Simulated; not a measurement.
**NaS: what changed settings do**

The task: vary one input for NaS at random, run each variation, and where one fails, undo its changes one group at a time.

Program: an electronic-structure code. Level of theory: DFT PBE, scalar-relativistic, plane waves, PAW for the reference; the trials change it, as their inputs show. These are calculated values, not measurements.

15 further runs of the same task are left out: 3 that didn't finish, 12 set aside as unsound or not needed.

## 1. The system as given

Symmetry: Fm-3m, No. 225, cubic system. The conventional cell has a = 5.740 Å, b = 5.740 Å, c = 5.740 Å, α = 90.00°, β = 90.00°, γ = 90.00°. Na (site symmetry m-3m) has 6 S at 2.87 Å as nearest neighbours. S (site symmetry m-3m) is surrounded by 6 Na at 2.87 Å.

As a file:

```
Na S
1.0
     0.00000    2.86999    2.86999
     2.86999    0.00000    2.86999
     2.86999    2.86999    0.00000
Na S
1 1
Cartesian
  0.0000 0.0000 0.0000
  2.8700 2.8700 2.8700
```

The structure comes from the Materials Project (structure only); it is used as listed.

## 2. The reference input

Contents of input.yaml:

```yaml
crystal:
  lattice:
    - [0.0, 2.86999, 2.86999]
    - [2.86999, 0.0, 2.86999]
    - [2.86999, 2.86999, 0.0]
  atoms:
    - { symbol: Na, position: [0.0, 0.0, 0.0] }
    - { symbol: S, position: [0.5, 0.5, 0.5], spin: 1.0 }
basis:
  ecutwfc: 420
kpoints:
  mp_grid: { grid: [4, 4, 4] }
hamiltonian:
  xc: pbe
scf:
  occupations: { method: gaussian, width: 0.1 }
  lower_state_search: "off"
output:
  forces: true
  stress: true
  eigenvalues: true
  populations: true
magnetization:
  spin_polarized: true
```

It was run beforehand and gave: -1194.5995 eV/atom at zero smearing, pressure -0.16 GPa, largest force 0.000 eV/Å, no gap on the mesh, site moments S +0.81 μB, in 9 SCF cycles and 2.9 s.

The inputs are trials, many of them unsound on purpose. Their numbers show the effect of the settings and aren't properties of the material. Energies are extrapolated to zero smearing. Many trials also carry a cap on SCF cycles, which stays when other changes are undone.

## 3. Trial 1

Contents of input.yaml:

```yaml
crystal:
  lattice:
    - [0.0, 2.86999, 2.86999]
    - [2.86999, 0.0, 2.86999]
    - [2.86999, 2.86999, 0.0]
  atoms:
    - { symbol: Na, position: [0.0, 0.0, 0.0] }
    - { symbol: S, position: [0.5, 0.5, 0.5] }
total_charge: -2
basis:
  ecutwfc: "12 Ha"
kpoints:
  mp_grid: { kspacing: 0.8 }
hamiltonian:
  xc: pbe
scf:
  occupations: { method: gaussian, width: 0.1 }
output:
  forces: true
  stress: true
  eigenvalues: true
```

The run is started by

```sh
dft run input.yaml --threads 1 --pin off --max-ram 1331MiB --backend cpu --events-out ev --progress --plain --runs-dir out
```

Log (excerpt; [...] marks lines left out):

```text
Warning: basis.ecutwfc = 326.536634951856 eV is below the records' recommended 420 eV, and the density's cutoff is lower with it unless basis.ecutrho_ratio is high enough to keep the records' density cutoff: compare with a run at a higher cutoff
Warning: RAYON_NUM_THREADS=1 ignored (pool sized by the plan → 1); use --threads N
[...]
Pseudopotentials: kind: paw
Pseudopotential: Na, paw, valence charge 9, recommended cutoff 420 eV (normal), Na.paw
Pseudopotential: S, paw, valence charge 6, recommended cutoff 420 eV (normal), S.paw
Functional definition: PBE
[...]
Crystal: 2 atoms, lattice volume = 47.279 Å³
Basis set: ecut = 326.536634951856 eV, 609 PW (Γ), exchange–correlation on 48×48×48 points (8 copies of the dense FFT grid, shifted against one another)
Bands: 13, of which v1, the nominal top of the filled ones, is band 9 counted from 1 (8 counted from 0)
Symmetry: 48 space group operations
Space group: Fm-3m (ITA 225), of the structure as read, at distance tolerance 3.6e-5 Å
k-points: 4 of 27
[...]
SCF iter   1: F=—  HF=-2393.550583 eV  |F-HF|=—  |Δ(HF+E_count)|=         —  Δρ=3.02e-1  dr2=3.06e1  ethr=1.77e-3  ⟨swp⟩=4.8  Hψ=283  notcnv=0
[...]
SCF iter  11: F=-2379.443488 eV  HF=-2379.443488 eV  |F-HF|=3.40e-10  |Δ(HF+E_count)|=  7.96e-10  Δρ=9.74e-7  dr2=3.04e-10  ethr=1.12e-11  ⟨swp⟩=1.2  Hψ=155  notcnv=0
[...]
SCF converged after 11 iterations
Free energy (F): -2379.443488 eV
[...]
E sigma→0 (E₀):  -2379.431868 eV
Entropy (-TS):   -0.023240 eV (-11.620 meV/atom)
Fermi energy:    7.427052 eV
[...]
--- Forces (eV/Å), atoms counted from 1 ---
  atom   1  Na    -0.00000000     0.00000000     0.00000000
  atom   2  S      0.00000000    -0.00000000     0.00000000
[...]
--- Stress (GPa, compression-positive) ---
       -5.979925      -0.000000       0.000000
        0.000000      -5.979925       0.000000
        0.000000       0.000000      -5.979925
  P = ⅓ Tr σ = -5.9799 GPa (-59.799 kbar)
--- Band table (eV) ---
  k-point 0: bands = ["-49.1196", "-21.0036", "-21.0036", "-21.0036", "-8.7430", "2.5978", "2.5978", "2.5978", "5.3897", "10.2398", "10.2398", "10.2398", "12.6605"]
[...]
```

It took 1 s on 1 thread of an x86-64 CPU, shared host; peak memory 0.28 GiB.

The run converges in 11 SCF iterations on 4 irreducible k-points: pressure -5.98 GPa (with the neutralising background of the charged cell), no gap on the mesh. It warns that the cutoff lies under the recommended one.

## 4. Trial 2

Contents of input.yaml:

```yaml
crystal:
  lattice:
    - [0.0, 2.86999, 2.86999]
    - [2.86999, 0.0, 2.86999]
    - [2.86999, 2.86999, 0.0]
  atoms:
    - { symbol: Na, position: [0.0, 0.0, 0.0] }
    - { symbol: S, position: [0.5, 0.5, 0.5], spin: 0.89 }
basis:
  ecutwfc: "30 Ry"
kpoints:
  mp_grid: { kspacing: 0.36 }
hamiltonian:
  xc: pbe
scf:
  occupations: { method: methfessel_paxton }
  lower_state_search: "off"
  eigensolver: { kind: rmm-diis }
  max_iter: 61
output:
  forces: true
  stress: true
  eigenvalues: true
  populations: true
magnetization:
  spin_polarized: true
```

The run is started by

```sh
dft run input.yaml --threads 1 --pin off --max-ram 1331MiB --backend cpu --events-out ev --progress --plain --runs-dir out
```

Log:

```text
Error: YAML parse error: error: line 18 column 24: unknown variant `rmm-diis`, expected one of auto, dense, davidson, support_functions
  --> <input>:18:24
   |
16 |   occupations: { method: methfessel_paxton }
17 |   lower_state_search: "off"
18 |   eigensolver: { kind: rmm-diis }
   |                        ^ unknown variant `rmm-diis`, expected one of auto, dense, davidson, support_functions
19 |   max_iter: 61
20 | output:
   |
```

Wall time 0.02 s (1 thread, shared host); peak memory 0.05 GiB.

The program refuses the input.

## 5. Trial 2, with the solver set back

Changes to input.yaml since step 4:

```diff
@@ -17,3 +17,2 @@
   lower_state_search: "off"
-  eigensolver: { kind: rmm-diis }
   max_iter: 61
```

The run is started by

```sh
dft run input.yaml --threads 1 --pin off --max-ram 1331MiB --backend cpu --events-out ev --progress --plain --runs-dir out
```

Log:

```text
Warning: basis.ecutwfc = 408.17079368981996 eV is below the records' recommended 420 eV, and the density's cutoff is lower with it unless basis.ecutrho_ratio is high enough to keep the records' density cutoff: compare with a run at a higher cutoff
Warning: RAYON_NUM_THREADS=1 ignored (pool sized by the plan → 1); use --threads N
Engine: dft, x86_64-unknown-linux-gnu
Pseudopotentials: kind: paw
Pseudopotential: Na, paw, valence charge 9, recommended cutoff 420 eV (normal), Na.paw
Pseudopotential: S, paw, valence charge 6, recommended cutoff 420 eV (normal), S.paw
Functional definition: PBE
  parameter kappa = 0.804
  parameter beta = 0.06672455060314922
  exchange = pbe_x(kappa = kappa, mu = beta*pi^2/3)
  correlation = pbe_c(beta = beta)
Crystal: 2 atoms, lattice volume = 47.279 Å³
Basis set: ecut = 408.17079368981996 eV, 893 PW (Γ), exchange–correlation on 54×54×54 points (8 copies of the dense FFT grid, shifted against one another)
Bands: 12, of which v1, the nominal top of the filled ones, is band 8 counted from 1 (7 counted from 0)
Symmetry: 48 space group operations
Space group: Fm-3m (ITA 225), of the structure as read, at distance tolerance 3.6e-5 Å
Magnetic group: BNS 225.116 (UNI 1618), of the structure as read, at distance tolerance 3.6e-5 Å
k-points: 16 of 216
Non-local potential: Na, projectors of the file, l = 0: 3, l = 1: 2, l = 2: 1
Non-local potential: S, projectors of the file, l = 0: 2, l = 1: 2, l = 2: 2
PAW form: soft (Blöchl's): semilocal exchange-correlation on the pseudo side does not see the compensation charge
PAW one-centre angular grid: Na, 110 points (default); XC on 64 Gauss nodes
PAW one-centre angular grid: S, 110 points (default); XC on 64 Gauss nodes
Initial density: superposition of atomic densities (chi_scale 0.1, normalization cell, long waves kept (reshape's long-wave potential 0.00 eV rms))
Starting moments: Σ|m| = 0.89 μB on 1 of 2 sites
Initial wavefunctions: pseudopotential atomic-orbital guess
Functional: x = pbe(κ = 0.804, μ = 0.2195149727645171), c = pbe(β = 0.06672455060314922)
SCF iter   1: F=—  HF=-2389.556180 eV  |F-HF|=—  |Δ(HF+E_count)|=         —  Δρ=2.29e-2 (↑2.25e-2 ↓2.29e-2)  dr2=7.86e-1  dr2_m=3.70e-3  M=0.996 μB ∫|m|=0.999 μB  β_m=1.00  ethr=3.10e-3  ⟨swp⟩=5.2  Hψ=2285  notcnv=0
preconditioner: auto → Kerker (q_TF=auto, 2.253 Å⁻¹)  [metal: Δε(μ)=0.067 eV  Ē_g=10.998 eV  σ=0.100 eV  W_gap=0.46  n_scr=14 (ndim 8)  ℏωp=14.3 eV  f_vac=0.000  D(μ)=1.45/eV (n_scr^D=14)]
spin=Collinear: Kerker preconditioning applied to the charge; magnetization (m = ρ↑ − ρ↓) channel mixes plain (no charge-response kernel on spin).
SCF iter   2: F=—  HF=-2389.353774 eV  |F-HF|=—  |Δ(HF+E_count)|=   2.02e-1  S|Δr|=    0.00e0  Δρ=1.44e-2 (↑1.43e-2 ↓1.44e-2)  dr2=3.88e-1  dr2_m=1.27e-4  M=1.001 μB ∫|m|=1.011 μB  β_m=1.00  ethr=3.10e-3  ⟨swp⟩=2.1  Hψ=760  notcnv=0  defer=1
SCF iter   3: F=—  HF=-2389.180679 eV  |F-HF|=—  |Δ(HF+E_count)|=   1.73e-1  S|Δr|=    0.00e0  Δρ=4.51e-3 (↑4.51e-3 ↓4.46e-3)  dr2=3.54e-2  dr2_m=4.45e-5  M=1.000 μB ∫|m|=1.011 μB  β_m=1.00  ethr=2.59e-3  ⟨swp⟩=2.1  Hψ=728  notcnv=0  defer=1
SCF iter   4: F=—  HF=-2389.160405 eV  |F-HF|=—  |Δ(HF+E_count)|=   2.03e-2  S|Δr|=    0.00e0  Δρ=1.85e-3 (↑1.85e-3 ↓1.69e-3)  dr2=6.70e-3  dr2_m=8.23e-6  M=1.000 μB ∫|m|=1.010 μB  β_m=1.00  ethr=2.36e-4  ⟨swp⟩=2.0  Hψ=756  notcnv=0  defer=6
SCF iter   5: F=—  HF=-2389.161272 eV  |F-HF|=—  |Δ(HF+E_count)|=   8.67e-4  S|Δr|=    0.00e0  Δρ=1.28e-3 (↑1.28e-3 ↓1.19e-3)  dr2=2.28e-3  dr2_m=3.42e-6  M=1.000 μB ∫|m|=1.010 μB  β_m=0.30  ethr=4.47e-5  ⟨swp⟩=2.0  Hψ=558  notcnv=0  defer=6
Mixer restart at iter 5: flushing history
spin-set hold released at iteration 5 (site moments contracting): the magnetisation degrees of freedom join the quasi-Newton model from the next iteration; the mixer history was flushed
SCF iter   6: F=—  HF=-2389.160697 eV  |F-HF|=—  |Δ(HF+E_count)|=   5.75e-4  S|Δr|=    0.00e0  Δρ=9.14e-4 (↑9.14e-4 ↓8.65e-4)  dr2=1.39e-3  dr2_m=1.17e-6  M=1.000 μB ∫|m|=1.010 μB  β_m=0.56  ethr=1.52e-5  ⟨swp⟩=2.0  Hψ=506  notcnv=0  defer=6
SCF iter   7: F=—  HF=-2389.160824 eV  |F-HF|=—  |Δ(HF+E_count)|=   1.26e-4  S|Δr|=    0.00e0  Δρ=3.26e-4 (↑3.11e-4 ↓3.26e-4)  dr2=1.95e-4  dr2_m=2.26e-7  M=1.000 μB ∫|m|=1.010 μB  β_m=0.76  ethr=9.26e-6  ⟨swp⟩=2.6  Hψ=586  notcnv=0  defer=6
SCF iter   8: F=—  HF=-2389.160973 eV  |F-HF|=—  |Δ(HF+E_count)|=   1.50e-4  S|Δr|=    0.00e0  Δρ=7.63e-5 (↑7.52e-5 ↓7.63e-5)  dr2=1.64e-5  dr2_m=6.16e-8  M=1.000 μB ∫|m|=1.010 μB  β_m=0.88  ethr=1.30e-6  ⟨swp⟩=2.2  Hψ=457  notcnv=0  defer=6
SCF iter   9: F=—  HF=-2389.161024 eV  |F-HF|=—  |Δ(HF+E_count)|=   5.09e-5  S|Δr|=    0.00e0  Δρ=1.72e-5 (↑1.62e-5 ↓1.72e-5)  dr2=7.06e-7  dr2_m=1.67e-9  M=1.000 μB ∫|m|=1.010 μB  β_m=0.94  ethr=1.09e-7  ⟨swp⟩=2.2  Hψ=473  notcnv=0  defer=6
SCF iter  10: F=-2389.161025 eV  HF=-2389.161025 eV  |F-HF|=2.94e-8  |Δ(HF+E_count)|=   6.97e-7  S|Δr|=    0.00e0  Δρ=3.61e-6 (↑3.61e-6 ↓3.45e-6)  dr2=1.75e-8  dr2_m=1.63e-10  M=1.000 μB ∫|m|=1.010 μB  ethr=6.67e-10  ⟨swp⟩=3.4  Hψ=1490  notcnv=0
SCF 1 converged in 10 iterations: F = -2389.161025 eV  dr2 = 1.75e-8
this state was not tested for a lower state beside it, because cold or Methfessel-Paxton smearing, or corrected tetrahedra, fill the levels in a way that the test cannot read (fill_not_monotonic; see scf.lower_state_search)
SCF converged after 10 iterations
Magnetization: 1.0002 μB (8.0001 up, 6.9999 down)
Absolute magnetization: 1.0089 μB (∫|ρ↑−ρ↓|, with the PAW one-centre terms)
Spin contamination: 0.0023 ħ² per cell (⟨S²⟩ above its minimum at these occupations)
Per-site moments (μB) at R_I (Å): [(0.011325404281120513, 1.1838708750000002), (0.8059899740094948, 1.1838708750000002)]
Free energy (F): -2389.161025 eV
Harris-Foulkes:  -2389.161025 eV  (|F-HF|=2.94e-8)
Internal energy: -2389.162481 eV  (E = F + TS)
E sigma→0 (E₀):  -2389.161389 eV
Entropy (-TS):   0.001456 eV (0.728 meV/atom)
Fermi energy:    2.045937 eV
--- Per-component energies (eV) ---
  E_band       = -227.384299
  E_kinetic    = 226.284572
  E_local      = -1463.860405  (includes V_loc(G=0)·N_el)
  E_nonlocal   = 143.802180
  E_hartree    = 523.658110
  E_xc         = -135.259154
  E_vxc        = -136.328472  (∫ρ·V_xc dr)
  E_paw        = -863.306115  (= ΣΔE_a)
  E_vpaw       = -44.594238  (= ΣTr[D̂ρ^β])
  E_aug_tail   = -0.000038  (compensation charges beyond the density's cutoff)
  E_ewald      = -820.481631
  E_smearing   = 0.001456  (= −TS)
  E_closure    = -0.000000  (closes the sum)
  Σ components = -2389.161025   (vs F -2389.161025, Δ=0.00e0)
--- Forces (eV/Å), atoms counted from 1 ---
  atom   1  Na    -0.00000000     0.00000000    -0.00000000
  atom   2  S      0.00000000    -0.00000000    -0.00000000
  max |Σ_I F_I| component: 5.80e-30 eV/Å
--- Stress (GPa, compression-positive) ---
        0.001355      -0.000000       0.000000
       -0.000000       0.001355       0.000000
        0.000000       0.000000       0.001355
  P = ⅓ Tr σ = 0.0014 GPa (0.014 kbar)
--- Band table (eV; the first three rows and the last of 32) ---
  k-point 0 ↑: bands = ["-47.9412", "-19.8569", "-19.8569", "-19.8569", "-9.4881", "1.8356", "1.8356", "1.8356", "6.4456", "11.0511", "11.0511", "11.0511"]
  k-point 1 ↑: bands = ["-47.9411", "-19.8628", "-19.8573", "-19.8573", "-9.3719", "1.0686", "1.7471", "1.7471", "7.2790", "10.4866", "11.3355", "11.3355"]
  k-point 2 ↑: bands = ["-47.9408", "-19.8745", "-19.8583", "-19.8583", "-9.1211", "-0.0851", "1.5819", "1.5819", "7.9394", "11.0206", "11.1220", "11.1220"]
  k-point 15 ↓: bands = ["-47.9384", "-19.8709", "-19.8657", "-19.8639", "-7.9455", "0.6826", "1.3937", "1.6747", "9.0659", "9.5382", "11.7515", "12.7489"]
--- Löwdin populations: 2 sites ---
  site symbol       q [e]    m [muB]
     0     Na      8.3661    -0.0212
     1      S      6.5967     1.0248
  spilling = 0.002484 (of n_electrons = 15.000000)
```

Run time: 3 s. Hardware: 1 thread of an x86-64 CPU, shared host; peak memory 0.3 GiB.

The run converges in 10 SCF iterations on 16 irreducible k-points: energy 18.8 meV per atom above the reference, pressure 0.00 GPa, no gap on the mesh, cell moment 1.00 μB. It warns that the cutoff lies under the recommended one; that the state wasn't tested for a lower one.

## 6. Trial 3

Contents of input.yaml:

```yaml
crystal:
  lattice:
    - [0.0, 2.86999, 2.86999]
    - [2.86999, 0.0, 2.86999]
    - [2.86999, 2.86999, 0.0]
  atoms:
    - { symbol: Na, position: [0.0, 0.0, 0.0] }
    - { symbol: S, position: [0.5, 0.5] }
total_charge: -0.5
basis:
  ecutwfc: 420
kpoints:
  mp_grid: { grid: [4, 4, 4] }
hamiltonian:
  xc: pbe
scf:
  occupations: { method: tetrahedron_uncorrected }
  max_iter: 83
output:
  forces: true
  stress: true
  eigenvalues: true
```

The run is started by

```sh
dft run input.yaml --threads 1 --pin off --max-ram 1331MiB --backend cpu --events-out ev --progress --plain --runs-dir out
```

Log:

```text
Error: YAML parse error: error: line 8 column 20: invalid length 2, expected an array of length 3
  --> <input>:8:20
   |
 6 |   atoms:
 7 |     - { symbol: Na, position: [0.0, 0.0, 0.0] }
 8 |     - { symbol: S, position: [0.5, 0.5] }
   |                    ^ invalid length 2, expected an array of length 3
 9 | total_charge: -0.5
10 | basis:
   |
```

It took 0.02 s on 1 thread, shared host; peak memory 0.05 GiB.

The program refuses the input.

## 7. Trial 3, with the structure set back

Changes to input.yaml since step 6:

```diff
@@ -7,3 +7,3 @@
     - { symbol: Na, position: [0.0, 0.0, 0.0] }
-    - { symbol: S, position: [0.5, 0.5] }
+    - { symbol: S, position: [0.5, 0.5, 0.5], spin: 0.89 }
 total_charge: -0.5
@@ -17,2 +17,3 @@
   occupations: { method: tetrahedron_uncorrected }
+  lower_state_search: "off"
   max_iter: 83
@@ -22 +23,4 @@
   eigenvalues: true
+  populations: true
+magnetization:
+  spin_polarized: true
```

The run is started by

```sh
dft run input.yaml --threads 1 --pin off --max-ram 1331MiB --backend cpu --events-out ev --progress --plain --runs-dir out
```

Log (excerpt; [...] marks lines left out):

```text
Warning: RAYON_NUM_THREADS=1 ignored (pool sized by the plan → 1); use --threads N
band count auto-derived: 14 (N_el = 15.5; filled up to band 8; 13 by the electrons, moments and atoms)
[...]
Pseudopotentials: kind: paw
Pseudopotential: Na, paw, valence charge 9, recommended cutoff 420 eV (normal), Na.paw
Pseudopotential: S, paw, valence charge 6, recommended cutoff 420 eV (normal), S.paw
Functional definition: PBE
[...]
Crystal: 2 atoms, lattice volume = 47.279 Å³
Basis set: ecut = 420 eV, 941 PW (Γ), exchange–correlation on 60×60×60 points (8 copies of the dense FFT grid, shifted against one another)
Bands: 14, of which v1, the nominal top of the filled ones, is band 8 counted from 1 (7 counted from 0)
Symmetry: 48 space group operations
Space group: Fm-3m (ITA 225), of the structure as read, at distance tolerance 3.6e-5 Å
[...]
Per-site moments (μB) at R_I (Å): [(0.005074215091501352, 1.1838708750000002), (0.3990826600181304, 1.1838708750000002)]
Free energy (F): -2388.042912 eV
[...]
E sigma→0 (E₀):  -2388.042912 eV
Entropy (-TS):   -0.012769 eV (-6.384 meV/atom)
Fermi energy:    2.316252 eV
[...]
--- Forces (eV/Å), atoms counted from 1 ---
  atom   1  Na    -0.00000000     0.00000000    -0.00000000
  atom   2  S      0.00000000     0.00000000     0.00000000
[...]
--- Stress (GPa, compression-positive) ---
       -4.278213      -0.000000       0.000000
       -0.000000      -4.278213      -0.000000
        0.000000      -0.000000      -4.278213
  P = ⅓ Tr σ = -4.2782 GPa (-42.782 kbar)
--- Band table (eV; the first three rows and the last of 16) ---
  k-point 0 ↑: bands = ["-48.4014", "-20.3067", "-20.3067", "-20.3067", "-8.9171", "2.3880", "2.3880", "2.3880", "6.2785", "10.9724", "10.9724", "10.9724", "13.1029", "13.1029"]
[...]
--- Löwdin populations: 2 sites ---
  site symbol       q [e]    m [muB]
     0     Na      8.4122    -0.0117
     1      S      7.0197     0.5078
  spilling = 0.004394 (of n_electrons = 15.500000)
```

Wall time 2.7 s (1 thread of an x86-64 CPU, shared host); peak memory 0.3 GiB.

The run converges in 12 SCF iterations on 8 irreducible k-points: pressure -4.28 GPa (with the neutralising background of the charged cell), no gap on the mesh, cell moment 0.49 μB.

(Continued in part 2 of 2.)
